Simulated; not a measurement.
**CH₃AlF₂O: single points with varied inputs**

How do the results and run time of CH₃AlF₂O respond when the settings are drawn wide?

Program: an electronic-structure code, Gaussian basis. Level of theory: the settings change from run to run. These are calculated values, not measurements.

## Step 1: The geometry

The geometry comes from an earlier relaxation with PBE0-D4 in a triple-zeta def2 set; it is a stationary point, not always the lowest conformer.

SMILES `O[C](F)(F)[AlH2]`, 8 atoms, charge 0, spin multiplicity 1.

Atoms are counted from 1 here; the program's logs count them from 0.

Bond lengths: O1–C2 1.360 Å, O1–H6 0.969 Å, C2–F3 1.376 Å, C2–F4 1.377 Å, C2–Al5 2.021 Å, Al5–H7 1.579 Å, Al5–H8 1.579 Å. Angles: C2–O1–H6 109.4°, O1–C2–F3 109.2°, O1–C2–F4 109.2°, O1–C2–Al5 108.1°, F3–C2–F4 103.6°, F3–C2–Al5 113.3°, F4–C2–Al5 113.3°, C2–Al5–H7 117.9°, C2–Al5–H8 117.9°, H7–Al5–H8 124.3°.

## Step 2: wB97X-V/aug-cc-pVTZ

Options: unrestricted orbitals, relativity set to scalar.

File in.yaml:

```yaml
crystal:
  periodic: [false, false, false]
  atoms:
    - {symbol: O, position_ang: [-0.296307, 1.197512, 0.848137]}
    - {symbol: C, position_ang: [0.437224, 0.147772, 0.390062]}
    - {symbol: F, position_ang: [0.750332, -0.681011, 1.443520]}
    - {symbol: F, position_ang: [1.663715, 0.603458, -0.037644]}
    - {symbol: Al, position_ang: [-0.623252, -0.772807, -1.062785]}
    - {symbol: H, position_ang: [0.195380, 1.653864, 1.547917]}
    - {symbol: H, position_ang: [-0.432295, -0.269785, -2.547225]}
    - {symbol: H, position_ang: [-1.602596, -1.936102, -0.637683]}
basis:
  gaussian: {orbitals: aug-cc-pVTZ}
magnetization: {spin_polarized: true, initial_magnetization: 0}
hamiltonian: {xc: {name: wB97X-V}, pseudopotentials: {relativity: scalar}}
output: {forces: true}
```

Run with:

```bash
$ dft run in.yaml --threads 2 --pin off --events-out ev --progress --plain --max-ram 4352MiB
```

The program printed (excerpt; [...] marks lines left out):

```text
Functional definition: wB97X-V
  name "wB97X-V"
  cite "Mardirossian & Head-Gordon, Phys. Chem. Chem. Phys. 16, 9904 (2014) doi:10.1039/C3CP54374A"
  cite "Becke, J. Chem. Phys. 107, 8554 (1997) doi:10.1063/1.475007"
  cite "Vydrov & Van Voorhis, J. Chem. Phys. 133, 244103 (2010) doi:10.1063/1.3521275"
[...]
      + integral(e_c_pw_opposite_spin*poly(b97_u_opposite, cos0, cos1)) + vv10(b, c)
1372 factors; their error is unknown
431 factors; integrals over basis functions are off by at most 3.1e-5 eV
[...]
mean field -15179.80637549 eV, -557.8475950571 hartree, gradient 7.1e-5 eV, S^2 0.000000; 0 other end points of the search recorded, 0 dependent functions left out
[...]
reference -15179.80637273 eV, -557.8475949556 hartree; 24, 24 occupied and 279, 279 virtual orbitals, 1372 factors
Total energy: -15179.80637273 eV, -557.8475949556 hartree
Relativity: scalar
Atom 0 at    -0.296307     1.197512     0.848137 Å, force    -0.135949     0.327169     0.199998 eV/Å
Atom 1 at     0.437224     0.147772     0.390062 Å, force    -0.175431    -0.279653    -0.350666 eV/Å
Atom 2 at     0.750332    -0.681011     1.443520 Å, force     0.068148    -0.151447     0.254463 eV/Å
Atom 3 at     1.663715     0.603458    -0.037644 Å, force     0.266870     0.128314    -0.067912 eV/Å
Atom 4 at    -0.623252    -0.772807    -1.062785 Å, force    -0.025372    -0.047147    -0.056571 eV/Å
Atom 5 at     0.195380     1.653864     1.547917 Å, force    -0.024755    -0.009388    -0.023559 eV/Å
Atom 6 at    -0.432295    -0.269785    -2.547225 Å, force     0.001533    -0.000675     0.041296 eV/Å
Atom 7 at    -1.602596    -1.936102    -0.637683 Å, force     0.024954     0.032826     0.002951 eV/Å
Dipole moment:    -0.166560     0.052298    -0.057033 e Å
```

It took 43 s on 2 threads of Arm Neoverse V1, shared host; peak memory 1.2 GiB.

Largest force 0.482 eV/Å, dipole 0.88 D, ⟨S²⟩ 0.000.

## Step 3: RPA/def2-SVPD

Set apart from the defaults: atoms shaken by 0.08 Å, a grid of angular degree 11, correlated electrons set to outside_noble_gas.

File in.yaml:

```yaml
crystal:
  periodic: [false, false, false]
  atoms:
    - {symbol: O, position_ang: [-0.222016, 1.295484, 0.825995]}
    - {symbol: C, position_ang: [0.424139, 0.150035, 0.330068]}
    - {symbol: F, position_ang: [0.801299, -0.703707, 1.501012]}
    - {symbol: F, position_ang: [1.685352, 0.593124, -0.048062]}
    - {symbol: Al, position_ang: [-0.630664, -0.896200, -0.993744]}
    - {symbol: H, position_ang: [0.187439, 1.749894, 1.535611]}
    - {symbol: H, position_ang: [-0.516549, -0.203526, -2.613660]}
    - {symbol: H, position_ang: [-1.659399, -1.964167, -0.643366]}
basis:
  gaussian: {orbitals: def2-SVPD, final_grid: {core_spheres: 5, valence_spheres: 4, degree: 11}}
hamiltonian: {xc: {name: PBE0}}
correlation: {method: rpa, electrons: outside_noble_gas}
```

The command is unchanged.

The program printed (excerpt; [...] marks lines left out):

```text
Functional definition: PBE0
  name "PBE0"
  cite "Adamo & Barone, J. Chem. Phys. 110, 6158 (1999) doi:10.1063/1.478522"
  cite "Perdew, Burke & Ernzerhof, Phys. Rev. Lett. 77, 3865 (1996) doi:10.1103/PhysRevLett.77.3865"
  parent pbe
[...]
1314 factors; integrals over basis functions are off by at most 9.1e-4 eV
[...]
mean field -15142.76894770 eV, -556.4864946907 hartree, gradient 6.4e-6 eV, S^2 0.000000; 0 other end points of the search recorded, 0 dependent functions left out
9 core orbitals not correlated: weight in the atoms' cores, before any rotation towards them, 1.000 or more for the frozen orbitals, at most 0.000 for the correlated occupied ones
reference -15099.40730118 eV, -554.8929835724 hartree; 15, 15 occupied and 113, 113 virtual orbitals, 1314 factors
Total energy: -15129.76417679 eV, -556.0085781746 hartree
```

Run time: 3.4 s. Hardware: 2 threads of Arm Neoverse V1, shared host; peak memory 0.39 GiB.

## Step 4: SPW92/6-31G*

File in.yaml:

```yaml
crystal:
  periodic: [false, false, false]
  atoms:
    - {symbol: O, position_ang: [-0.296307, 1.197512, 0.848137]}
    - {symbol: C, position_ang: [0.437224, 0.147772, 0.390062]}
    - {symbol: F, position_ang: [0.750332, -0.681011, 1.443520]}
    - {symbol: F, position_ang: [1.663715, 0.603458, -0.037644]}
    - {symbol: Al, position_ang: [-0.623252, -0.772807, -1.062785]}
    - {symbol: H, position_ang: [0.195380, 1.653864, 1.547917]}
    - {symbol: H, position_ang: [-0.432295, -0.269785, -2.547225]}
    - {symbol: H, position_ang: [-1.602596, -1.936102, -0.637683]}
basis:
  gaussian: {orbitals: "6-31G*"}
hamiltonian: {xc: {name: SPW92}}
```

The command is unchanged.

The program printed:

```text
Functional definition: SPW92
  name "SPW92"
  cite "Dirac, Proc. Camb. Phil. Soc. 26, 376 (1930) doi:10.1017/S0305004100016108"
  cite "Slater, Phys. Rev. 81, 385 (1951) doi:10.1103/PhysRev.81.385"
  cite "Perdew & Wang, Phys. Rev. B 45, 13244 (1992) doi:10.1103/PhysRevB.45.13244"
  exchange = slater_x
  correlation = pw_c
894 factors; their error is unknown
mean field evaluation 1: about -15070.3279 eV, gradient 4.9e1 eV
mean field evaluation 2: about -15060.7528 eV, gradient 8.8e1 eV
mean field evaluation 4: about -15074.4026 eV, gradient 5.5e0 eV
mean field evaluation 8: about -15074.4006 eV, gradient 2.0e-1 eV
mean field evaluation 16: about -15074.4006 eV, gradient 7.1e-6 eV
mean field -15074.40064977 eV, -553.9740060835 hartree, gradient 7.1e-6 eV, S^2 0.000000; 0 other end points of the search recorded, 0 dependent functions left out
reference -15074.40069071 eV, -553.9740075880 hartree; 24, 24 occupied and 61, 61 virtual orbitals, 894 factors
Total energy: -15074.40069071 eV, -553.9740075880 hartree
```

It took 0.65 s on 2 threads of Arm Neoverse V1, shared host; peak memory 0.39 GiB.

## Step 5: CAM-B3LYP/aug-cc-pVTZ

This run has unrestricted orbitals, a grid of angular degree 23.

in.yaml, as its differences from that of step 4:

```diff
@@ -12,3 +12,4 @@
 basis:
-  gaussian: {orbitals: "6-31G*"}
-hamiltonian: {xc: {name: SPW92}}
+  gaussian: {orbitals: aug-cc-pVTZ, final_grid: {core_spheres: 8, valence_spheres: 7, degree: 23}}
+magnetization: {spin_polarized: true, initial_magnetization: 0}
+hamiltonian: {xc: {name: CAM-B3LYP}}
```

The command is unchanged.

The program printed (excerpt; [...] marks lines left out):

```text
Functional definition: CAM-B3LYP
  name "CAM-B3LYP"
  cite "Yanai, Tew & Handy, Chem. Phys. Lett. 393, 51 (2004) doi:10.1016/j.cplett.2004.06.011"
  cite "Iikura, Tsuneda, Yanai & Hirao, J. Chem. Phys. 115, 3540 (2001) doi:10.1063/1.1383587"
  cite "Becke, Phys. Rev. A 38, 3098 (1988) doi:10.1103/PhysRevA.38.3098"
  cite "Lee, Yang & Parr, Phys. Rev. B 37, 785 (1988) doi:10.1103/PhysRevB.37.785"
  cite "Vosko, Wilk & Nusair, Can. J. Phys. 58, 1200 (1980) doi:10.1139/p80-159"
[...]
  # Exact exchange under (alpha + beta erf(omega r))/r, Becke's under what is left of 1/r.
[...]
1375 factors; their error is unknown
471 factors; integrals over basis functions are off by at most 3.9e-5 eV
[...]
mean field -15164.62351758 eV, -557.2896353202 hartree, gradient 9.2e-6 eV, S^2 0.000000; 0 other end points of the search recorded, 0 dependent functions left out
reference -15164.62367256 eV, -557.2896410156 hartree; 24, 24 occupied and 279, 279 virtual orbitals, 1375 factors
Total energy: -15164.62367256 eV, -557.2896410156 hartree
```

It took 16 s on 2 threads of Arm Neoverse V1, shared host; peak memory 1 GiB.

⟨S²⟩ 0.000.

## Step 6: SVWN5/x2c-TZVPPall

This run has charge -1, multiplicity 2.

in.yaml, as its differences from that of step 5:

```diff
@@ -12,4 +12,6 @@
 basis:
-  gaussian: {orbitals: aug-cc-pVTZ, final_grid: {core_spheres: 8, valence_spheres: 7, degree: 23}}
-magnetization: {spin_polarized: true, initial_magnetization: 0}
-hamiltonian: {xc: {name: CAM-B3LYP}}
+  gaussian: {orbitals: x2c-TZVPPall}
+total_charge: -1
+magnetization: {spin_polarized: true, initial_magnetization: 1}
+hamiltonian: {xc: {name: SVWN5}}
+output: {forces: true}
```

Launched as before.

The program printed (excerpt; [...] marks lines left out):

```text
Functional definition: SVWN5
  name "SVWN5"
  cite "Dirac, Proc. Camb. Phil. Soc. 26, 376 (1930) doi:10.1017/S0305004100016108"
  cite "Slater, Phys. Rev. 81, 385 (1951) doi:10.1103/PhysRev.81.385"
  cite "Vosko, Wilk & Nusair, Can. J. Phys. 58, 1200 (1980) doi:10.1139/p80-159"
[...]
1087 factors; their error is unknown
[...]
mean field -15098.63268348 eV, -554.8645168970 hartree, gradient 4.7e-5 eV, S^2 0.752160; 1 other end points of the search recorded, 0 dependent functions left out
[...]
reference -15098.63272342 eV, -554.8645183648 hartree; 25, 24 occupied and 183, 184 virtual orbitals, 1087 factors
Total energy: -15098.63272342 eV, -554.8645183648 hartree
Relativity: scalar
Atom 0 at    -0.296307     1.197512     0.848137 Å, force    -0.218635    -0.125993    -0.244681 eV/Å
Atom 1 at     0.437224     0.147772     0.390062 Å, force    -0.970633    -0.496145    -1.028894 eV/Å
Atom 2 at     0.750332    -0.681011     1.443520 Å, force     0.204336     0.062473     0.565748 eV/Å
Atom 3 at     1.663715     0.603458    -0.037644 Å, force     0.427823     0.377655     0.205832 eV/Å
Atom 4 at    -0.623252    -0.772807    -1.062785 Å, force     0.169757    -0.192050    -0.061304 eV/Å
Atom 5 at     0.195380     1.653864     1.547917 Å, force     0.586273     0.442786     0.745288 eV/Å
Atom 6 at    -0.432295    -0.269785    -2.547225 Å, force     0.035898     0.158254    -0.311763 eV/Å
Atom 7 at    -1.602596    -1.936102    -0.637683 Å, force    -0.234819    -0.226980     0.129775 eV/Å
Dipole moment:     0.613433     0.688011     0.975531 e Å
```

Wall time 3.6 s (2 threads of Arm Neoverse V1, shared host); peak memory 0.39 GiB.

Largest force 1.499 eV/Å, ⟨S²⟩ 0.752.

## Step 7: B2GP-PLYP/6-31G*

This run has charge -1, multiplicity 2, coordinates scaled by 0.92, high accuracy.

File in.yaml:

```yaml
crystal:
  periodic: [false, false, false]
  atoms:
    - {symbol: O, position_ang: [-0.272602, 1.101711, 0.780286]}
    - {symbol: C, position_ang: [0.402246, 0.135950, 0.358857]}
    - {symbol: F, position_ang: [0.690305, -0.626530, 1.328038]}
    - {symbol: F, position_ang: [1.530617, 0.555182, -0.034632]}
    - {symbol: Al, position_ang: [-0.573392, -0.710982, -0.977762]}
    - {symbol: H, position_ang: [0.179750, 1.521555, 1.424084]}
    - {symbol: H, position_ang: [-0.397712, -0.248202, -2.343447]}
    - {symbol: H, position_ang: [-1.474388, -1.781214, -0.586668]}
basis:
  gaussian: {orbitals: "6-31G*"}
total_charge: -1
magnetization: {spin_polarized: true, initial_magnetization: 1}
hamiltonian: {xc: {name: B2GP-PLYP}}
accuracy: high
```

The command is unchanged.

The program printed (excerpt; [...] marks lines left out):

```text
Functional definition: B2GP-PLYP
  name "B2GP-PLYP"
  cite "Karton, Tarnopolsky, Lamère, Schatz & Martin, J. Phys. Chem. A 112, 12868 (2008) doi:10.1021/jp801805p"
  cite "Becke, Phys. Rev. A 38, 3098 (1988) doi:10.1103/PhysRevA.38.3098"
  cite "Lee, Yang & Parr, Phys. Rev. B 37, 785 (1988) doi:10.1103/PhysRevB.37.785"
[...]
1895 factors; integrals over basis functions are off by at most 3.2e-9 eV
[...]
mean field -15138.34208223 eV, -556.3238103850 hartree, gradient 9.7e-8 eV, S^2 0.755505; 0 other end points of the search recorded, 0 dependent functions left out
9 core orbitals not correlated: weight in the atoms' cores, before any rotation towards them, 1.000 or more for the frozen orbitals, at most 0.000 for the correlated occupied ones
reference -15138.34210115 eV, -556.3238110804 hartree; 16, 15 occupied and 60, 61 virtual orbitals, 1895 factors
second order -21.35483268 eV of doubles, -0.00000000 eV of singles
Total energy: -15146.02984091 eV, -556.6063303058 hartree
```

It took 9 s on 2 threads of Arm Neoverse V1, shared host; peak memory 0.43 GiB.

⟨S²⟩ 0.756.

## Step 8: PBE0/cc-pVTZ-DK

This run has unrestricted orbitals, density fitting with cc-pVTZ-jkfit, the search for lower states set to off.

File in.yaml:

```yaml
crystal:
  periodic: [false, false, false]
  atoms:
    - {symbol: O, position_ang: [-0.296307, 1.197512, 0.848137]}
    - {symbol: C, position_ang: [0.437224, 0.147772, 0.390062]}
    - {symbol: F, position_ang: [0.750332, -0.681011, 1.443520]}
    - {symbol: F, position_ang: [1.663715, 0.603458, -0.037644]}
    - {symbol: Al, position_ang: [-0.623252, -0.772807, -1.062785]}
    - {symbol: H, position_ang: [0.195380, 1.653864, 1.547917]}
    - {symbol: H, position_ang: [-0.432295, -0.269785, -2.547225]}
    - {symbol: H, position_ang: [-1.602596, -1.936102, -0.637683]}
basis:
  gaussian: {orbitals: cc-pVTZ-DK, fitting: {mean_field: cc-pVTZ-jkfit}}
magnetization: {spin_polarized: true, initial_magnetization: 0}
hamiltonian: {xc: {name: PBE0}}
scf: {lower_state_search: off}
```

Launched as before.

The program printed (excerpt; [...] marks lines left out):

```text
Functional definition: PBE0
  name "PBE0"
  cite "Adamo & Barone, J. Chem. Phys. 110, 6158 (1999) doi:10.1063/1.478522"
  cite "Perdew, Burke & Ernzerhof, Phys. Rev. Lett. 77, 3865 (1996) doi:10.1103/PhysRevLett.77.3865"
  parent pbe
[...]
527 factors; integrals over basis functions are off by at most 8.3e-1 eV
[...]
mean field -15173.41726800 eV, -557.6127996872 hartree, gradient 9.6e-6 eV, S^2 0.000000; 0 other end points of the search recorded, 0 dependent functions left out
reference -15173.41730149 eV, -557.6128009181 hartree; 24, 24 occupied and 172, 172 virtual orbitals, 527 factors
Total energy: -15173.41730149 eV, -557.6128009181 hartree
Relativity: scalar
Checks for a lower state left out: stability, starts, cluster_reference, orbital_swaps, neighbouring_geometries, increment
```

It took 2.9 s on 2 threads of Arm Neoverse V1, shared host; peak memory 0.39 GiB.

⟨S²⟩ 0.000.

## Step 9: r2SCAN0/cc-pVTZ-DK

in.yaml, as its differences from that of step 8:

```diff
@@ -12,5 +12,4 @@
 basis:
-  gaussian: {orbitals: cc-pVTZ-DK, fitting: {mean_field: cc-pVTZ-jkfit}}
-magnetization: {spin_polarized: true, initial_magnetization: 0}
-hamiltonian: {xc: {name: PBE0}}
-scf: {lower_state_search: off}
+  gaussian: {orbitals: cc-pVTZ-DK}
+hamiltonian: {xc: {name: r2SCAN0}}
+output: {forces: true}
```

Same command.

The program printed (excerpt; [...] marks lines left out):

```text
Functional definition: r2SCAN0
  name "r2SCAN0"
  cite "Bursch, Neugebauer, Ehlert & Grimme, J. Chem. Phys. 156, 134105 (2022) doi:10.1063/5.0086040"
  cite "Furness, Kaplan, Ning, Perdew & Sun, J. Phys. Chem. Lett. 11, 8208 (2020) doi:10.1021/acs.jpclett.0c02405"
  cite "Furness, Kaplan, Ning, Perdew & Sun, J. Phys. Chem. Lett. 11, 9248 (2020) doi:10.1021/acs.jpclett.0c03077"
  parent r2scan
[...]
1100 factors; their error is unknown
[...]
mean field -15179.20440286 eV, -557.8254729709 hartree, gradient 2.0e-5 eV, S^2 0.000000; 0 other end points of the search recorded, 0 dependent functions left out
[...]
reference -15179.20441361 eV, -557.8254733658 hartree; 24, 24 occupied and 172, 172 virtual orbitals, 1100 factors
Total energy: -15179.20441361 eV, -557.8254733658 hartree
Relativity: scalar
Atom 0 at    -0.296307     1.197512     0.848137 Å, force     0.260509     0.034549     0.190980 eV/Å
Atom 1 at     0.437224     0.147772     0.390062 Å, force     0.064498    -0.044954     0.000891 eV/Å
Atom 2 at     0.750332    -0.681011     1.443520 Å, force    -0.036487     0.191217    -0.170173 eV/Å
Atom 3 at     1.663715     0.603458    -0.037644 Å, force    -0.217802    -0.063649     0.123880 eV/Å
Atom 4 at    -0.623252    -0.772807    -1.062785 Å, force     0.027690     0.012859     0.028222 eV/Å
Atom 5 at     0.195380     1.653864     1.547917 Å, force    -0.135425    -0.167502    -0.229170 eV/Å
Atom 6 at    -0.432295    -0.269785    -2.547225 Å, force    -0.008009    -0.019114     0.071051 eV/Å
Atom 7 at    -1.602596    -1.936102    -0.637683 Å, force     0.045027     0.056593    -0.015681 eV/Å
Dipole moment:    -0.147860     0.065421    -0.034092 e Å
```

It took 8.5 s on 2 threads of Arm Neoverse V1, shared host; peak memory 0.45 GiB.

Largest force 0.325 eV/Å, dipole 0.79 D.

## Step 10: BHLYP/x2c-TZVPPall

This run has a grid of angular degree 11.

in.yaml, as its differences from that of step 9:

```diff
@@ -12,4 +12,4 @@
 basis:
-  gaussian: {orbitals: cc-pVTZ-DK}
-hamiltonian: {xc: {name: r2SCAN0}}
+  gaussian: {orbitals: x2c-TZVPPall, final_grid: {core_spheres: 5, valence_spheres: 4, degree: 11}}
+hamiltonian: {xc: {name: BHLYP}}
 output: {forces: true}
```

Launched as before.

The program printed (excerpt; [...] marks lines left out):

```text
Functional definition: BHLYP
  name "BHLYP"
  cite "Becke, J. Chem. Phys. 98, 1372 (1993) doi:10.1063/1.464304"
  cite "Becke, Phys. Rev. A 38, 3098 (1988) doi:10.1103/PhysRevA.38.3098"
  cite "Lee, Yang & Parr, Phys. Rev. B 37, 785 (1988) doi:10.1103/PhysRevB.37.785"
[...]
1240 factors; their error is unknown
[...]
mean field -15181.98194792 eV, -557.9275458692 hartree, gradient 3.3e-5 eV, S^2 0.000000; 0 other end points of the search recorded, 0 dependent functions left out
[...]
reference -15181.98216289 eV, -557.9275537691 hartree; 24, 24 occupied and 184, 184 virtual orbitals, 1240 factors
Total energy: -15181.98216289 eV, -557.9275537691 hartree
Relativity: scalar
Atom 0 at    -0.296307     1.197512     0.848137 Å, force     0.571191     0.131409     0.470226 eV/Å
Atom 1 at     0.437224     0.147772     0.390062 Å, force     0.081920    -0.056952    -0.008033 eV/Å
Atom 2 at     0.750332    -0.681011     1.443520 Å, force    -0.075886     0.323107    -0.288206 eV/Å
Atom 3 at     1.663715     0.603458    -0.037644 Å, force    -0.379626    -0.103866     0.202841 eV/Å
Atom 4 at    -0.623252    -0.772807    -1.062785 Å, force    -0.053207    -0.119425    -0.135634 eV/Å
Atom 5 at     0.195380     1.653864     1.547917 Å, force    -0.303676    -0.309733    -0.457164 eV/Å
Atom 6 at    -0.432295    -0.269785    -2.547225 Å, force    -0.012121    -0.062913     0.257822 eV/Å
Atom 7 at    -1.602596    -1.936102    -0.637683 Å, force     0.171404     0.198372    -0.041852 eV/Å
Dipole moment:    -0.175685     0.050466    -0.064304 e Å
```

It took 4.2 s on 2 threads of Arm Neoverse V1, shared host; peak memory 0.47 GiB.

Largest force 0.751 eV/Å, dipole 0.93 D.

## Step 11: The runs in one table

| level | charge | multiplicity | geometry | functions | energy (eV) | time |
| --- | --- | --- | --- | --- | --- | --- |
| wB97X-V/aug-cc-pVTZ | 0 | 1 | relaxed | 303 | -15179.806 | 43 s |
| RPA/def2-SVPD | 0 | 1 | shaken | 137 | -15129.764 | 3.4 s |
| SPW92/6-31G* | 0 | 1 | relaxed | 85 | -15074.401 | 0.65 s |
| CAM-B3LYP/aug-cc-pVTZ | 0 | 1 | relaxed | 303 | -15164.624 | 16 s |
| SVWN5/x2c-TZVPPall | -1 | 2 | relaxed | 208 | -15098.633 | 3.6 s |
| B2GP-PLYP/6-31G* | -1 | 2 | scaled | 85 | -15146.030 | 9 s |
| PBE0/cc-pVTZ-DK | 0 | 1 | relaxed | 196 | -15173.417 | 2.9 s |
| r2SCAN0/cc-pVTZ-DK | 0 | 1 | relaxed | 196 | -15179.204 | 8.5 s |
| BHLYP/x2c-TZVPPall | 0 | 1 | relaxed | 208 | -15181.982 | 4.2 s |

## Step 12: Summary of results

| quantity | value |
| --- | --- |
| runs | 9 |
| quickest | SPW92/6-31G*, 0.65 s |
| slowest | wB97X-V/aug-cc-pVTZ, 43 s |
| spread of total energies, same state and geometry | 107.6 eV |
| dipole, same state and geometry | 0.79 to 0.93 D |

In words: Run time spans a factor of 65, from SPW92/6-31G* to wB97X-V/aug-cc-pVTZ. The jobs differ in tasks and options as well as level. Total energies at one charge and spin differ by 108 eV between levels, so only differences within one level mean anything. Some of these runs are scalar-relativistic and others not, which shifts the totals of all-electron atoms past neon by eV; core potentials, where a basis has them, take the core out of the total altogether. At the PBE0-D4/def2-TZVP geometry and in the same state, runs without warnings or point charges leave forces up to 0.75 eV/Å (BHLYP/x2c-TZVPPall). At that geometry and state the dipole changes by 17 % between the lowest and highest value.
